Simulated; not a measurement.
# ScPd3 (Pm-3m): test of the smearing width

How much does the smearing width move the energy of ScPd3 (Pm-3m)? Wanted for ScPd3 (Pm-3m): a test of the smearing width.

Computed with an electronic-structure code, driven from Python. Level of theory: DFT LDA, plane waves, PAW.

**1. The system**

Symmetry: Pm-3m, No. 221, cubic system. The conventional cell has a = 3.982 Å, b = 3.982 Å, c = 3.982 Å, α = 90.00°, β = 90.00°, γ = 90.00°. Around Sc (site symmetry m-3m) lie 12 Pd at 2.82 Å. Pd (site symmetry 4/mmm) has 4 Sc at 2.82 Å and 8 Pd at 2.82 Å as nearest neighbours.

No structure file is read: the coordinates are typed or built in the script.

**2. The script**

scpd3_smear.py reads:

```python
'''Smearing width test for ScPd3.'''

import warnings

import dft as az
import matplotlib.pyplot as plt

KMESH = (5, 5, 5)
XC = 'lda'

warnings.simplefilter('ignore', az.DeckWarning)

structure = (
    az.Lattice.from_parameters(3.982, 3.982, 3.982, alpha=90.0, beta=90.0, gamma=90.0)
    .atom('Sc', (0.0, 0.0, 0.0))
    .atom('Pd', (0.0, 0.5, 0.5))
    .atom('Pd', (0.5, 0.0, 0.5))
    .atom('Pd', (0.5, 0.5, 0.0))
)

setup = (
    structure.calculation()
    .pseudopotentials('paw')
    .kpoints(mesh=KMESH, center='gamma')
    .functional(XC)
)

rows = []
for value in [0.5, 0.3, 0.2, 0.1]:
    r = setup.occupations('fermi_dirac', width=value).run(threads=1, pin='off').report
    rows.append((value, r['free_energy_ev'] / len(r['lattice']['sites']), r['n_iterations'], r['n_kpoints']))

print('  width (eV)   F/atom (eV)    iterations      k-points')
for row in rows:
    print(f'{str(row[0]):>12s}  {row[1]:12.5f}  {row[2]:12d}  {row[3]:12d}')

# the last row is the reference
for row in rows[:-1]:
    shift = 1000 * (row[1] - rows[-1][1])
    print(f'{row[0]}: {shift:+.2f} meV/atom' + ('  (within 2 meV)' if abs(shift) < 2 else ''))
plt.figure(figsize=(4.5, 3))
plt.plot([str(row[0]) for row in rows], [1000 * (row[1] - rows[-1][1]) for row in rows], 'o-')
plt.xlabel('width (eV)')
plt.ylabel('F - F(last) (meV/atom)')
plt.tight_layout()
plt.savefig('smear.png', dpi=100)
```

**3. What the engine is handed**

The engine receives this input (first run):

```yaml
crystal:
  lattice:
    a: 3.982
    b: 3.982
    c: 3.982
    alpha: 90.0
    beta: 90.0
    gamma: 90.0
  atoms:
    - { symbol: Sc, position: [0.0, 0.0, 0.0] }
    - { symbol: Pd, position: [0.0, 0.5, 0.5] }
    - { symbol: Pd, position: [0.5, 0.0, 0.5] }
    - { symbol: Pd, position: [0.5, 0.5, 0.0] }
kpoints:
  mp_grid:
    grid: [5, 5, 5]
    shift: [0.0, 0.0, 0.0]
hamiltonian:
  xc: lda
  pseudopotentials:
    kind: paw
scf:
  occupations:
    method: fermi_dirac
    width: 0.5
```

**4. Running it**

Command:

```sh
python scpd3_smear.py
```

Output:

```text
  width (eV)   F/atom (eV)    iterations      k-points
         0.5   -5656.78436             7            10
         0.3   -5656.64498             7            10
         0.2   -5656.60625             7            10
         0.1   -5656.57930             7            10
0.5: -205.06 meV/atom
0.3: -65.68 meV/atom
0.2: -26.95 meV/atom
```

Run time: 8.5 s. Hardware: 1 thread of Arm Neoverse V1, shared host; peak memory 0.41 GiB.

**5. Inputs of later runs**

The engine's inputs for the other runs:

Run 2, against run 1:

```diff
@@ -25 +25 @@
-    width: 0.5
+    width: 0.3
```

Run 3, against run 1:

```diff
@@ -25 +25 @@
-    width: 0.5
+    width: 0.2
```

Run 4, against run 1:

```diff
@@ -25 +25 @@
-    width: 0.5
+    width: 0.1
```

**6. Run by run**

One row for each of the 4 runs:

| run | width (eV) | energy from run 4 (meV/atom) | the same at zero width (meV/atom) | SCF cycles | CPU time (s) |
| --- | --- | --- | --- | --- | --- |
| 1 | 0.5 | -205.06 | 27.06 | 7 | 1.8 |
| 2 | 0.3 | -65.68 | -6.66 | 7 | 1.6 |
| 3 | 0.2 | -26.95 | -5.22 | 7 | 1.5 |
| 4 | 0.1 | 0.00 | 0.00 | 7 | 1.4 |

Energies are free energies F = E - TS of the smeared occupations. 

**7. Summary of results**

| quantity | value |
| --- | --- |
| runs compared | 4 |
| last run but one, from the last | -26.95 meV/atom |
| within 5 meV/atom of the last run from | no earlier run |

**Reading.** Going from 0.1 to 0.5 eV changes F by -205.1 meV an atom. With this scheme F falls roughly as the square of the width; the report's estimate for zero width (energy_sigma0_ev) moves by only +27.1 meV. For a metal this k-point mesh is coarse: on a finer one energies can move by several to tens of meV an atom and pressures by half a GPa or more, differences at one mesh by less. The smearing is wide enough that free energy and stress hold a thermal part of the electrons. The narrowest width needs the finest mesh, so the last row is no converged reference.
